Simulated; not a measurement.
**Ba2TaC2: from a guess to a relaxed structure**

The task: take a trial cell of Ba2TaC2 to zero force and stress.

Method: DFT PBE, scalar-relativistic, plane waves, PAW.

## 1. The structure to begin with

Symmetry: I4/mmm, No. 139, tetragonal system. The conventional cell has a = 4.466 Å, b = 4.466 Å, c = 10.509 Å, α = 90.00°, β = 90.00°, γ = 90.00°. Around Ba (site symmetry 4mm) lie 4 C at 2.52 Å. Around Ta (site symmetry 4/mmm) lie 8 C at 3.45 Å and 10 Ba at 3.48 to 3.80 Å. C (site symmetry -4m2) is surrounded by 4 Ba at 2.52 Å and 4 Ta at 3.45 Å.

Structure file:

```xyz
5
Lattice="-2.2331 2.2331 5.2546 2.2331 -2.2331 5.2546 2.2331 2.2331 -5.2546" Properties=species:S:1:pos:R:3 pbc="T T T"
Ba    0.0000    0.0000    6.7066
Ba    0.0000    0.0000    3.8026
Ta    0.0000    0.0000    0.0000
C     0.0000    2.2331    2.6273
C     2.2331    0.0000    2.6273
```

A structure generator made this guess: species swapped into a database cell of CeFe2Si2 (I4/mmm, No. 139), with Ta on the Ce sites, C on the Fe sites and Ba on the Si sites. Lengths come from tabulated atomic sizes and are only a guess.

## 2. Probe: one point on a coarse mesh

Input file input.yaml:

```yaml
crystal:
  lattice:
    - [-2.2331487, 2.2331487, 5.25460694]
    - [2.2331487, -2.2331487, 5.25460694]
    - [2.2331487, 2.2331487, -5.25460694]
  atoms:
    - { symbol: Ba, position: [0.63816059, 0.63816059, 0.0] }
    - { symbol: Ba, position: [0.36183941, 0.36183941, 0.0] }
    - { symbol: Ta, position: [0.0, 0.0, 0.0] }
    - { symbol: C, position: [0.75, 0.25, 0.5] }
    - { symbol: C, position: [0.25, 0.75, 0.5] }
basis:
  ecutwfc: 420
kpoints:
  mp_grid: { grid: [6, 6, 6] }
hamiltonian:
  xc: pbe
scf:
  occupations: { method: gaussian, width: 0.1 }
  lower_state_search: "off"
output:
  forces: true
  stress: true
  eigenvalues: true
```

Command:

```console
> dft run input.yaml --threads 1 --pin off --max-ram 2560MiB --backend cpu --events-out ev --progress --plain --runs-dir out
```

Log, shortened:

```text
[...]
SCF converged after 7 iterations
Free energy (F): -22320.912821 eV
[...]
E sigma→0 (E₀):  -22320.894649 eV
Entropy (-TS):   -0.036343 eV (-7.269 meV/atom)
Fermi energy:    11.024646 eV
[...]
--- Forces (eV/Å), atoms counted from 1 ---
  atom   1  Ba     0.00000000     0.00000000     0.43028733
  atom   2  Ba     0.00000000     0.00000000    -0.43028733
  atom   3  Ta     0.00000000     0.00000000    -0.00000000
  atom   4  C      0.00000000     0.00000000     0.00000000
  atom   5  C     -0.00000000    -0.00000000     0.00000000
[...]
--- Stress (GPa, compression-positive) ---
        9.286351       0.000000       0.000000
        0.000000       9.286351      -0.000000
        0.000000       0.000000       6.981198
  P = ⅓ Tr σ = 8.5180 GPa (85.180 kbar)
--- Band table (eV; the first three rows and the last of 30) ---
  k-point 0: bands = ["-58.0164", "-24.4706", "-24.3904", "-24.3904", "-15.2409", "-14.4058", "-2.7285", "-0.5081", "-0.5081", "-0.3434", "-0.3434", "1.2463", "2.4536", "3.0752", "8.4391", "8.8766", "9.3476", "10.4550", "10.4550", "10.7047", "11.0343", "11.0343", "11.4947", "11.8098", [...]
[...]
```

Wall time 11 s (1 thread of Arm Neoverse N1, shared host); peak memory 0.43 GiB.

Read-out: pressure 8.5 GPa, largest force 0.43 eV/Å, gap on this mesh none (metal). A cheap, loose relaxation comes first.

## 3. Coarse relaxation

Edit input.yaml of step 2 so:

```diff
@@ -24 +24,6 @@
   eigenvalues: true
+relax:
+  adjacent_minimum: "off"
+  f_tol: 0.04
+  max_steps: 70
+  cell: { stress_tol: 0.4 }
```

Command:

```console
> dft run input.yaml --threads 1 --pin off --max-ram 2560MiB --backend cpu --events-out ev --progress --plain --runs-dir out
```

Log:

```text
Warning: RAYON_NUM_THREADS=1 ignored (pool sized by the plan → 1); use --threads N
Engine: dft, aarch64-unknown-linux-gnu
Pseudopotentials: kind: paw
Pseudopotential: Ba, paw, valence charge 10, recommended cutoff 420 eV (normal), Ba.paw
Pseudopotential: Ta, paw, valence charge 13, recommended cutoff 420 eV (normal), Ta.paw
Pseudopotential: C, paw, valence charge 4, recommended cutoff 420 eV (normal), C.paw
Functional definition: PBE
  parameter kappa = 0.804
  parameter beta = 0.06672455060314922
  exchange = pbe_x(kappa = kappa, mu = beta*pi^2/3)
  correlation = pbe_c(beta = beta)
Crystal: 5 atoms, lattice volume = 104.818 Å³
Basis set: ecut = 420 eV, 2081 PW (Γ), exchange–correlation on 90×90×90 points (8 copies of the dense FFT grid, shifted against one another)
Bands: 26, of which v1, the nominal top of the filled ones, is band 21 counted from 1 (20 counted from 0)
Symmetry: 16 space group operations
Space group: I4/mmm (ITA 139), of the structure as read, at distance tolerance 4.7e-5 Å
k-points: 30 of 216
Non-local potential: Ba, projectors of the file, l = 0: 3, l = 1: 2, l = 2: 2, l = 3: 2
Non-local potential: Ta, projectors of the file, l = 0: 3, l = 1: 2, l = 2: 2, l = 3: 1
Non-local potential: C, projectors of the file, l = 0: 2, l = 1: 2, l = 2: 1
PAW form: soft (Blöchl's): semilocal exchange-correlation on the pseudo side does not see the compensation charge
PAW one-centre angular grid: Ba, 194 points (default); XC on 64 Gauss nodes
PAW one-centre angular grid: Ta, 590 points (default); XC on 64 Gauss nodes
PAW one-centre angular grid: C, 110 points (default); XC on 64 Gauss nodes
Initial density: superposition of atomic densities (neutral atoms: chi_scale 0, normalization atom), corrected by the library's trained network
Initial wavefunctions: pseudopotential atomic-orbital guess
Functional: x = pbe(κ = 0.804, μ = 0.2195149727645171), c = pbe(β = 0.06672455060314922)
SCF iter   1: F=—  HF=-22320.959927 eV  |F-HF|=—  |Δ(HF+E_count)|=         —  Δρ=1.65e-2  dr2=6.44e-1  ethr=1.77e-3  ⟨swp⟩=7.2  Hψ=3958  notcnv=0
preconditioner: auto → Kerker (q_TF=auto, 2.333 Å⁻¹)  [metal: Δε(μ)=0.006 eV  Ē_g=7.465 eV  σ=0.100 eV  W_gap=0.03  n_scr=30 (ndim 8)  ℏωp=19.5 eV  f_vac=0.000  D(μ)=6.11/eV (n_scr^D=68)]
SCF iter   2: F=—  HF=-22320.919866 eV  |F-HF|=—  |Δ(HF+E_count)|=   4.01e-2  Δρ=7.03e-3  dr2=1.08e-1  ethr=1.57e-3  ⟨swp⟩=1.0  Hψ=1020  notcnv=0  defer=1
SCF iter   3: F=—  HF=-22320.912533 eV  |F-HF|=—  |Δ(HF+E_count)|=   7.33e-3  Δρ=1.22e-3  dr2=1.46e-3  ethr=2.64e-4  ⟨swp⟩=1.5  Hψ=813  notcnv=0  defer=2
SCF iter   4: F=—  HF=-22320.912760 eV  |F-HF|=—  |Δ(HF+E_count)|=   2.28e-4  Δρ=3.02e-4  dr2=1.16e-4  ethr=3.55e-6  ⟨swp⟩=2.1  Hψ=1399  notcnv=0  defer=2
SCF iter   5: F=—  HF=-22320.912765 eV  |F-HF|=—  |Δ(HF+E_count)|=   5.29e-6  Δρ=4.71e-5  dr2=4.02e-6  ethr=2.84e-7  ⟨swp⟩=2.2  Hψ=1375  notcnv=0  defer=2
SCF iter   6: F=—  HF=-22320.912821 eV  |F-HF|=—  |Δ(HF+E_count)|=   5.52e-5  Δρ=9.16e-6  dr2=8.46e-8  ethr=2.44e-10  ⟨swp⟩=6.3  Hψ=4234  notcnv=0
SCF iter   7: F=-22320.912821 eV  HF=-22320.912821 eV  |F-HF|=1.27e-10  |Δ(HF+E_count)|=   2.62e-8  Δρ=1.85e-6  dr2=4.16e-9  ethr=2.06e-10  ⟨swp⟩=3.0  Hψ=2911  notcnv=0
SCF 1 converged in 7 iterations: F = -22320.912821 eV  dr2 = 4.16e-9
relax step   1: F+E_penalty+E_count = -22320.91282065 eV  Δ(F+E_penalty+E_count) = +0.000e0 eV  max|allowed force component| = 4.303e-1 eV/Å  Δτ_max = 0.0000 Å  P = +8.518 GPa  Ω = 104.818 Å³  (7 SCF iters, dr2 threshold 1.00e-7 eV, accepted)
Crystal: 5 atoms, lattice volume = 119.365 Å³
Basis set: ecut = 420 eV, 2339 PW (Γ), exchange–correlation on 90×90×90 points (8 copies of the dense FFT grid, shifted against one another)
Initial density: handed on by an earlier stage of this run
Initial wavefunctions: those handed on with the density
iter 1 solved again at ethr=1.55e-3 eV; its pass at ethr=3.10e-3 eV (dr2=6.34e-1 eV) is discarded
SCF iter   1: F=—  HF=-22321.455134 eV  |F-HF|=—  |Δ(HF+E_count)|=         —  Δρ=1.37e-2  dr2=6.38e-1  ethr=1.55e-3  ⟨swp⟩=1.2  Hψ=5131  notcnv=0
preconditioner: auto → Kerker (q_TF=auto, 2.283 Å⁻¹)  [metal: Δε(μ)=0.015 eV  Ē_g=6.997 eV  σ=0.100 eV  W_gap=0.08  n_scr=30 (ndim 8)  ℏωp=18.3 eV  f_vac=0.000  D(μ)=9.31/eV (n_scr^D=102)]
SCF iter   2: F=—  HF=-22321.348854 eV  |F-HF|=—  |Δ(HF+E_count)|=   1.06e-1  Δρ=8.96e-3  dr2=2.85e-1  ethr=1.55e-3  ⟨swp⟩=1.7  Hψ=820  notcnv=0
SCF iter   3: F=—  HF=-22321.285376 eV  |F-HF|=—  |Δ(HF+E_count)|=   6.35e-2  Δρ=3.25e-3  dr2=2.54e-2  ethr=6.95e-4  ⟨swp⟩=2.1  Hψ=1435  notcnv=0
SCF iter   4: F=—  HF=-22321.281609 eV  |F-HF|=—  |Δ(HF+E_count)|=   3.77e-3  Δρ=1.15e-3  dr2=2.73e-3  ethr=6.19e-5  ⟨swp⟩=2.4  Hψ=1324  notcnv=0
SCF iter   5: F=—  HF=-22321.281515 eV  |F-HF|=—  |Δ(HF+E_count)|=   9.41e-5  Δρ=2.92e-4  dr2=1.68e-4  ethr=6.67e-6  ⟨swp⟩=2.4  Hψ=1271  notcnv=0
SCF iter   6: F=—  HF=-22321.281593 eV  |F-HF|=—  |Δ(HF+E_count)|=   7.78e-5  Δρ=1.27e-4  dr2=2.99e-5  ethr=4.10e-7  ⟨swp⟩=2.1  Hψ=1329  notcnv=0
SCF iter   7: F=—  HF=-22321.281594 eV  |F-HF|=—  |Δ(HF+E_count)|=   1.45e-6  Δρ=2.86e-5  dr2=1.52e-6  ethr=7.28e-8  ⟨swp⟩=1.7  Hψ=933  notcnv=0
SCF iter   8: F=-22321.281594 eV  HF=-22321.281594 eV  |F-HF|=4.39e-8  |Δ(HF+E_count)|=   1.51e-7  Δρ=6.76e-6  dr2=9.11e-8  ethr=1.22e-9  ⟨swp⟩=7.9  Hψ=4358  notcnv=0
SCF 2 converged in 8 iterations: F = -22321.281594 eV  dr2 = 9.11e-8
relax step   2: F+E_penalty+E_count = -22321.28159416 eV  Δ(F+E_penalty+E_count) = -3.688e-1 eV  max|allowed force component| = 7.442e-1 eV/Å  Δτ_max = 0.0989 Å  P = +1.345 GPa  Ω = 119.365 Å³  energy of the carried Pulay correction = -8.140e-3 eV  (8 SCF iters, dr2 threshold 5.00e-7 eV, accepted)
Crystal: 5 atoms, lattice volume = 128.147 Å³
Basis set: ecut = 420 eV, 2549 PW (Γ), exchange–correlation on 90×90×90 points (8 copies of the dense FFT grid, shifted against one another)
SCF iter   1: F=—  HF=-22321.793410 eV  |F-HF|=—  |Δ(HF+E_count)|=         —  Δρ=6.09e-2  dr2=1.67e1  ethr=3.10e-3  ⟨swp⟩=8.1  Hψ=4613  notcnv=0
preconditioner: auto → Kerker (q_TF=auto, 2.256 Å⁻¹)  [metal: Δε(μ)=0.012 eV  Ē_g=7.171 eV  σ=0.100 eV  W_gap=0.07  n_scr=30 (ndim 8)  ℏωp=17.7 eV  f_vac=0.000  D(μ)=7.40/eV (n_scr^D=76)]
SCF iter   2: F=—  HF=-22321.077867 eV  |F-HF|=—  |Δ(HF+E_count)|=   7.16e-1  Δρ=2.40e-2  dr2=2.59e0  ethr=3.10e-3  ⟨swp⟩=3.0  Hψ=1554  notcnv=0  defer=2
SCF iter   3: F=—  HF=-22320.969561 eV  |F-HF|=—  |Δ(HF+E_count)|=   1.08e-1  Δρ=6.82e-3  dr2=5.31e-2  ethr=3.10e-3  ⟨swp⟩=1.5  Hψ=873  notcnv=0  defer=1
SCF iter   4: F=—  HF=-22320.986391 eV  |F-HF|=—  |Δ(HF+E_count)|=   1.68e-2  Δρ=9.67e-3  dr2=1.86e-1  ethr=1.29e-4  ⟨swp⟩=2.4  Hψ=1730  notcnv=0  defer=1
SCF iter   5: F=—  HF=-22320.973714 eV  |F-HF|=—  |Δ(HF+E_count)|=   1.27e-2  Δρ=1.91e-3  dr2=7.55e-3  ethr=1.29e-4  ⟨swp⟩=1.7  Hψ=1097  notcnv=0  defer=1
SCF iter   6: F=—  HF=-22320.973335 eV  |F-HF|=—  |Δ(HF+E_count)|=   3.79e-4  Δρ=4.11e-4  dr2=3.11e-4  ethr=1.84e-5  ⟨swp⟩=1.8  Hψ=974  notcnv=0  defer=1
SCF iter   7: F=—  HF=-22320.973380 eV  |F-HF|=—  |Δ(HF+E_count)|=   4.50e-5  Δρ=6.85e-5  dr2=1.03e-5  ethr=7.57e-7  ⟨swp⟩=2.1  Hψ=1347  notcnv=0  defer=1
SCF iter   8: F=—  HF=-22320.973381 eV  |F-HF|=—  |Δ(HF+E_count)|=   6.20e-7  Δρ=2.13e-5  dr2=8.67e-7  ethr=2.52e-8  ⟨swp⟩=2.3  Hψ=1349  notcnv=0  defer=1
SCF iter   9: F=-22320.973381 eV  HF=-22320.973381 eV  |F-HF|=3.47e-8  |Δ(HF+E_count)|=   2.48e-9  Δρ=6.11e-6  dr2=5.49e-8  ethr=1.22e-9  ⟨swp⟩=8.1  Hψ=4233  notcnv=0
SCF 3 converged in 9 iterations: F = -22320.973381 eV  dr2 = 5.49e-8
relax step   3: F+E_penalty+E_count = -22320.97338074 eV  Δ(F+E_penalty+E_count) = +3.082e-1 eV  max|allowed force component| = 2.626e0 eV/Å  Δτ_max = 0.1331 Å  P = -2.952 GPa  Ω = 128.147 Å³  energy of the carried Pulay correction = -1.256e-2 eV  (9 SCF iters, dr2 threshold 5.00e-7 eV, rejected (line search))
[... 15 lines left out ...]
relax step   4: F+E_penalty+E_count = -22321.35725801 eV  Δ(F+E_penalty+E_count) = -7.566e-2 eV  max|allowed force component| = 6.446e-3 eV/Å  Δτ_max = 0.0225 Å  P = -0.680 GPa  Ω = 122.917 Å³  energy of the carried Pulay correction = -9.970e-3 eV  (11 SCF iters, accepted)
[... 13 lines left out ...]
relax step   5: F+E_penalty+E_count = -22321.37785199 eV  Δ(F+E_penalty+E_count) = -2.059e-2 eV  max|allowed force component| = 1.203e-1 eV/Å  Δτ_max = 0.0089 Å  P = -0.435 GPa  Ω = 121.798 Å³  energy of the carried Pulay correction = -9.400e-3 eV  (8 SCF iters, dr2 threshold 5.00e-7 eV, accepted)
[... 13 lines left out ...]
relax step   6: F+E_penalty+E_count = -22321.38719112 eV  Δ(F+E_penalty+E_count) = -9.339e-3 eV  max|allowed force component| = 5.893e-2 eV/Å  Δτ_max = 0.0239 Å  P = +0.099 GPa  Ω = 120.265 Å³  energy of the carried Pulay correction = -8.609e-3 eV  (8 SCF iters, dr2 threshold 5.00e-7 eV, accepted)
[... 11 lines left out ...]
relax step   7: F+E_penalty+E_count = -22321.38748992 eV  Δ(F+E_penalty+E_count) = -2.988e-4 eV  max|allowed force component| = 7.450e-4 eV/Å  Δτ_max = 0.0017 Å  P = +0.004 GPa  Ω = 120.610 Å³  energy of the carried Pulay correction = -8.788e-3 eV  (6 SCF iters, dr2 threshold 2.17e-7 eV, accepted)
Initial wavefunctions: pseudopotential atomic-orbital guess (no wavefunctions were taken with the density)
iter 1 solved again at ethr=1.10e-6 eV; its pass at ethr=3.10e-3 eV (dr2=4.49e-4 eV) is discarded
SCF iter   1: F=—  HF=-22321.408788 eV  |F-HF|=—  |Δ(HF+E_count)|=         —  Δρ=6.92e-4  dr2=5.90e-4  ethr=1.10e-6  ⟨swp⟩=3.0  Hψ=6185  notcnv=0
preconditioner: auto → Kerker (q_TF=auto, 2.279 Å⁻¹)  [metal: Δε(μ)=0.020 eV  Ē_g=7.173 eV  σ=0.100 eV  W_gap=0.11  n_scr=30 (ndim 8)  ℏωp=18.2 eV  f_vac=0.000  D(μ)=9.52/eV (n_scr^D=106)]
SCF iter   2: F=—  HF=-22321.409191 eV  |F-HF|=—  |Δ(HF+E_count)|=   4.02e-4  Δρ=3.27e-4  dr2=7.96e-5  ethr=1.10e-6  ⟨swp⟩=1.0  Hψ=780  notcnv=0
SCF iter   3: F=—  HF=-22321.409339 eV  |F-HF|=—  |Δ(HF+E_count)|=   1.48e-4  Δρ=6.10e-5  dr2=1.10e-6  ethr=1.94e-7  ⟨swp⟩=2.0  Hψ=1119  notcnv=0
SCF iter   4: F=—  HF=-22321.409402 eV  |F-HF|=—  |Δ(HF+E_count)|=   6.35e-5  Δρ=1.06e-5  dr2=1.15e-7  ethr=2.68e-9  ⟨swp⟩=2.2  Hψ=1356  notcnv=0
SCF iter   5: F=—  HF=-22321.409402 eV  |F-HF|=—  |Δ(HF+E_count)|=   7.08e-9  Δρ=4.12e-6  dr2=2.47e-8  ethr=2.81e-10  ⟨swp⟩=2.3  Hψ=1397  notcnv=0
SCF iter   6: F=-22321.409402 eV  HF=-22321.409402 eV  |F-HF|=1.04e-9  |Δ(HF+E_count)|=   6.79e-9  Δρ=1.38e-6  dr2=2.10e-9  ethr=7.80e-12  ⟨swp⟩=4.2  Hψ=3175  notcnv=0
SCF 8 converged in 6 iterations: F = -22321.409402 eV  dr2 = 2.10e-9
relax step   8: F+E_penalty+E_count = -22321.40940245 eV  Δ(F+E_penalty+E_count) = -2.191e-2 eV  max|allowed force component| = 2.548e-3 eV/Å  Δτ_max = 0.0000 Å  P = +0.206 GPa  Ω = 120.610 Å³  stress off target by 2.73e-1 GPa  SCF on the basis re-selected at this cell (its energy is not comparable with the rows above)  (6 SCF iters)
basis re-selected at this cell: Δ(F+E_penalty+E_count) = -2.191e-2 eV, ΔP = +0.202 GPa vs the last step (what re-selecting the basis moved, of the pressure what is left beyond the Pulay correction that the steps carried, after the strain that the cell walked since its last selection, with what the two solves' SCF thresholds leave and, on support functions, any second-order correction that the steps lacked; it is no measure of the basis error at this ecutwfc). This SCF's stress stands 2.73e-1 GPa from its target on what of the cell is left free (relax.cell.stress_tol is 4.00e-1 GPa) and its largest allowed force component is 2.55e-3 eV/Å (relax.f_tol is 4.00e-2 eV/Å): within both
SCF converged after 6 iterations
Free energy (F): -22321.409402 eV
Harris-Foulkes:  -22321.409402 eV  (|F-HF|=1.04e-9)
Internal energy: -22321.361700 eV  (E = F + TS)
E sigma→0 (E₀):  -22321.385551 eV
Entropy (-TS):   -0.047702 eV (-9.540 meV/atom)
Fermi energy:    9.208129 eV
--- Per-component energies (eV) ---
  E_band       = -262.532776
  E_kinetic    = 860.791845
  E_local      = -1514.277941  (includes V_loc(G=0)·N_el)
  E_nonlocal   = 185.826588
  E_hartree    = 490.922875
  E_xc         = -643.340883
  E_vxc        = -584.863193  (∫ρ·V_xc dr)
  E_paw        = -19042.929229  (= ΣΔE_a)
  E_vpaw       = -191.855848  (= ΣTr[D̂ρ^β])
  E_aug_tail   = 0.000150  (compensation charges beyond the density's cutoff)
  E_ewald      = -2658.355105
  E_smearing   = -0.047702  (= −TS)
  E_closure    = -0.000000  (closes the sum)
  Σ components = -22321.409402   (vs F -22321.409402, Δ=0.00e0)
--- Forces (eV/Å), atoms counted from 1 ---
  atom   1  Ba     0.00000000     0.00000000     0.00254775
  atom   2  Ba     0.00000000    -0.00000000    -0.00254775
  atom   3  Ta    -0.00000000     0.00000000     0.00000000
  atom   4  C     -0.00000000     0.00000000     0.00000000
  atom   5  C      0.00000000    -0.00000000     0.00000000
  max |Σ_I F_I| component: 6.94e-18 eV/Å
--- Stress (GPa, compression-positive) ---
        0.272509       0.000000      -0.000000
        0.000000       0.272509       0.000000
        0.000000      -0.000000       0.073880
  P = ⅓ Tr σ = 0.2063 GPa (2.063 kbar)
--- Band table (eV; the first three rows and the last of 30) ---
  k-point 0: bands = ["-59.9275", "-26.3247", "-26.3085", "-26.3085", "-17.1183", "-16.5687", "-3.9842", "-2.4534", "-2.4534", "-2.2337", "-2.2337", "-1.2540", "0.7659", "1.0558", "7.2343", "7.4989", "7.6291", "8.6507", "8.6507", "9.0227", "9.1874", "9.1874", "9.4555", "10.3033", "10.3033", "10.5410"]
  k-point 1: bands = ["-59.9275", "-26.3247", "-26.3089", "-26.3088", "-17.0950", "-16.5832", "-3.9644", "-2.7819", "-2.5879", "-2.3648", "-2.2542", "-1.2492", "1.3366", "1.5224", "7.0100", "7.4166", "7.4690", "8.7605", "8.8044", "9.0957", "9.2754", "9.2992", "9.8179", "10.1554", "10.4640", "10.5819"]
  k-point 2: bands = ["-59.9275", "-26.3246", "-26.3095", "-26.3095", "-17.0489", "-16.6118", "-3.8843", "-3.2639", "-3.1656", "-2.2942", "-2.1205", "-1.3364", "2.2629", "2.3576", "6.5954", "7.5207", "7.9993", "8.9168", "8.9908", "9.0421", "9.3173", "9.3649", "9.8829", "10.2369", "10.5896", "10.7556"]
  k-point 29: bands = ["-59.9275", "-26.3250", "-26.3086", "-26.3086", "-16.9781", "-16.7257", "-3.4042", "-2.7650", "-2.7650", "-2.2161", "-1.8582", "-1.8582", "0.7110", "1.6778", "5.6683", "8.4863", "8.4863", "8.5445", "8.6688", "8.7647", "8.7647", "8.9491", "9.1577", "10.8924", "10.8924", "11.4915"]
--- Relaxed structure (7 steps of the walk, 6 accepted, 1 SCFs on fresh bases) ---
  F+E_penalty+E_count = -22321.40940245 eV   max|allowed force component| = 2.548e-3 eV/Å   (the final SCF, on the basis selected at the relaxed cell)
  cell:  # Å, volume = 120.6097 Å³
    - [-2.417290854631263, 2.417290854631263, 5.160176421209724]
    - [2.417290854631263, -2.417290854631263, 5.160176421209724]
    - [2.417290854631263, 2.417290854631263, -5.160176421209724]
  atoms:
    - { symbol: Ba, position: [0.6487219470964601, 0.6487219470964601, -6.513595516344834e-35] }
    - { symbol: Ba, position: [0.35127805290353986, 0.35127805290353986, -3.4122766807216093e-35] }
    - { symbol: Ta, position: [3.422688150982278e-35, -2.69581680582388e-36, -2.3447260974169776e-35] }
    - { symbol: C, position: [0.75, 0.25, 0.5] }
    - { symbol: C, position: [0.25, 0.75, 0.5] }
```

Wall time 95 s (1 thread of Arm Neoverse N1, shared host); peak memory 0.46 GiB.

Relaxation path:

| step | energy from step 1 (eV/cell) | largest force component (eV/Å) | pressure (GPa) | volume (Å³) |
| --- | --- | --- | --- | --- |
| 1 | 0.0000 | 0.4303 | 8.52 | 104.82 |
| 2 | -0.3688 | 0.7442 | 1.34 | 119.36 |
| 3 | -0.0606 | 2.6260 | -2.95 | 128.15 |
| 4 | -0.4444 | 0.0064 | -0.68 | 122.92 |
| 5 | -0.4650 | 0.1203 | -0.44 | 121.80 |
| 6 | -0.4744 | 0.0589 | 0.10 | 120.26 |
| 7 | -0.4747 | 0.0007 | 0.00 | 120.61 |
| 8 | -0.4966 | 0.0025 | 0.21 | 120.61 |

Step 1 is the start. Step 8 repeats the geometry before it on a plane-wave basis chosen anew for that cell, so its energy need not be comparable with the rows above. Step 3 was tried and not accepted.

Lengths and angles in the start's conventional setting:

|  | before | after | change |
| --- | --- | --- | --- |
| a (Å) | 4.466 | 4.835 | +8.2 % |
| b (Å) | 4.466 | 4.835 | +8.2 % |
| c (Å) | 10.509 | 10.320 | -1.8 % |
| volume (Å³/atom) | 20.96 | 24.12 | +15.1 % |
| shortest distance (Å) | 2.524 | 2.634 | +4.4 % |
| space group (0.01 Å) | I4/mmm | I4/mmm | same |

Forces and stress were held to the start's 16 operations: a distortion of lower symmetry was not tested.

(Part 1 of 3 ends here.)
